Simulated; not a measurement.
Molecular dynamics of Li4Mo3O8

The input (input.yaml):

```yaml
accuracy: low
crystal:
  lattice:
    - [3.143863, 1.81511, 5.315922]
    - [-3.143863, 1.81511, 5.315922]
    - [0.0, -3.63022, 5.315922]
  atoms:
    - { symbol: Li, position: [0.4817426, 0.38026452, 0.55719576] }
    - { symbol: Li, position: [0.5914691, 0.91974369, 0.48253557] }
    - { symbol: Li, position: [-0.08653773, 0.5092426, 0.50909822] }
    - { symbol: Li, position: [-0.4973882, 0.49836157, 0.05361776] }
    - { symbol: Mo, position: [0.49958964, 0.00076752, 0.02743892] }
    - { symbol: Mo, position: [0.01037753, 0.54611315, -0.03127288] }
    - { symbol: Mo, position: [0.05331021, -0.07238585, 0.46803367] }
    - { symbol: O, position: [0.80287101, 0.22461182, 0.34696646] }
    - { symbol: O, position: [0.31331279, 0.70151519, 0.24890213] }
    - { symbol: O, position: [0.72996609, 0.73873921, 0.24120337] }
    - { symbol: O, position: [0.2344954, 0.23463106, 0.24947926] }
    - { symbol: O, position: [0.69752034, 0.20782822, 0.81949552] }
    - { symbol: O, position: [0.79452337, 0.73589453, 0.68674679] }
    - { symbol: O, position: [0.24031562, 0.73660015, 0.71901215] }
    - { symbol: O, position: [0.24592981, 0.22281696, 0.85845827] }
basis:
  ecutwfc: 420.0
kpoints:
  mp_grid: { grid: [2, 2, 2] }
hamiltonian:
  xc: pbe
scf:
  occupations: { method: fermi_dirac, width: 0.05 }
  lower_state_search: "off"
md:
  timestep: 1
  n_steps: 310
  ensemble: nve
  temperature: 800.0
  initial_velocities: maxwell_boltzmann
  seed: 308669
```

Command:

```bash
$ dft run input.yaml --threads 1 --pin off --max-ram 3072MiB --backend cpu --events-out ev --progress --plain --runs-dir out
```

It goes on from the last frame of an earlier run, with new velocities.

Output, in part (step lines):

```
md step     0: t =     0.00 fs  T =   800.0 K  F+E_penalty+E_count = -20231.88395000 eV  E_kin = 1.447712 eV  conserved = -20230.43623801 eV  (10 SCF iters)
md step     1: t =     1.00 fs  T =   833.1 K  F+E_penalty+E_count = -20231.94395521 eV  E_kin = 1.507638 eV  conserved = -20230.43631746 eV  (12 SCF iters)
md step     2: t =     2.00 fs  T =   867.9 K  F+E_penalty+E_count = -20232.00701698 eV  E_kin = 1.570614 eV  conserved = -20230.43640307 eV  (12 SCF iters)
md step     3: t =     3.00 fs  T =   903.6 K  F+E_penalty+E_count = -20232.07175564 eV  E_kin = 1.635262 eV  conserved = -20230.43649354 eV  (12 SCF iters)
md step     4: t =     4.00 fs  T =   939.5 K  F+E_penalty+E_count = -20232.13672486 eV  E_kin = 1.700138 eV  conserved = -20230.43658664 eV  (12 SCF iters)
md step     5: t =     5.00 fs  T =   974.6 K  F+E_penalty+E_count = -20232.20044553 eV  E_kin = 1.763764 eV  conserved = -20230.43668133 eV  (5 SCF iters)
md step     6: t =     6.00 fs  T =  1008.3 K  F+E_penalty+E_count = -20232.26143909 eV  E_kin = 1.824664 eV  conserved = -20230.43677530 eV  (4 SCF iters)
md step     7: t =     7.00 fs  T =  1039.7 K  F+E_penalty+E_count = -20232.31826321 eV  E_kin = 1.881399 eV  conserved = -20230.43686424 eV  (4 SCF iters)
[... lines left out ...]
md step   310: t =   310.00 fs  T =  1155.4 K  F+E_penalty+E_count = -20232.52905441 eV  E_kin = 2.090835 eV  conserved = -20230.43821969 eV  (12 SCF iters)
```

The steps, from the saved trajectory:

| time (fs) | T (K) | potential energy less start (eV) | conserved less start (meV/atom) |
| --- | --- | --- | --- |
| 0.0 | 800 | 0.000 | 0.00 |
| 10.0 | 1113 | -0.567 | -0.06 |
| 20.0 | 1061 | -0.474 | -0.03 |
| 30.0 | 839 | -0.071 | -0.02 |
| 40.0 | 744 | 0.101 | 0.01 |
| 50.0 | 985 | -0.334 | -0.03 |
| 60.0 | 1237 | -0.790 | -0.01 |
| 70.0 | 1489 | -1.249 | -0.12 |
| 80.0 | 1098 | -0.540 | -0.02 |
| 90.0 | 729 | 0.129 | 0.01 |
| 100.0 | 797 | 0.006 | -0.02 |
| 110.0 | 1025 | -0.408 | -0.07 |
| 120.0 | 949 | -0.270 | -0.02 |
| 130.0 | 987 | -0.340 | -0.05 |
| 140.0 | 1017 | -0.394 | -0.03 |
| 150.0 | 1015 | -0.390 | -0.05 |
| 160.0 | 1059 | -0.468 | -0.02 |
| 170.0 | 1401 | -1.089 | -0.09 |
| 180.0 | 1294 | -0.895 | -0.07 |
| 190.0 | 909 | -0.198 | 0.01 |
| 200.0 | 1068 | -0.487 | -0.05 |
| 210.0 | 1070 | -0.489 | -0.05 |
| 220.0 | 1014 | -0.387 | -0.03 |
| 230.0 | 1140 | -0.617 | -0.11 |
| 240.0 | 854 | -0.097 | 0.01 |
| 250.0 | 871 | -0.130 | -0.04 |
| 260.0 | 981 | -0.328 | -0.04 |
| 270.0 | 1067 | -0.484 | -0.06 |
| 280.0 | 1100 | -0.542 | 0.00 |
| 290.0 | 1448 | -1.173 | -0.07 |
| 300.0 | 1489 | -1.248 | -0.06 |
| 310.0 | 1155 | -0.645 | -0.13 |

All steps were run. The conserved energy stayed within 0.14 meV per atom of its start (net change -0.13 meV per atom), so the integration is sound. The system heated up, since it started high on the potential surface and ran downhill. A run of 0.31 ps of so small a system gives no equilibrium averages. Limits of this set-up: coarse k mesh, low accuracy level.

Mean squared displacements from the first frame to the last, about the centre of mass: Li 2.37 Å², Mo 0.13 Å², O 0.23 Å².

Last frame:

```xyz
15
Lattice="3.1439 1.8151 5.3159 -3.1439 1.8151 5.3159 0.0000 -3.6302 5.3159" Properties=species:S:1:pos:R:3
Li 0.082 -0.055 7.767
Li -0.749 0.880 9.948
Li -0.916 -3.753 5.537
Li -3.149 -0.721 0.165
Mo 1.877 0.988 2.690
Mo -1.719 1.164 2.655
Mo 0.088 -2.025 2.615
O 1.715 1.083 7.151
O -1.636 0.916 7.096
O 0.091 2.195 9.292
O 0.221 0.262 3.690
O 1.823 -0.874 9.083
O -0.086 -0.233 11.697
O -1.538 -0.684 9.021
O -0.013 -1.844 7.062
```

Time of the run: 15 min on 1 thread of Arm Neoverse V2, on a shared host, peak memory 0.54 GiB.
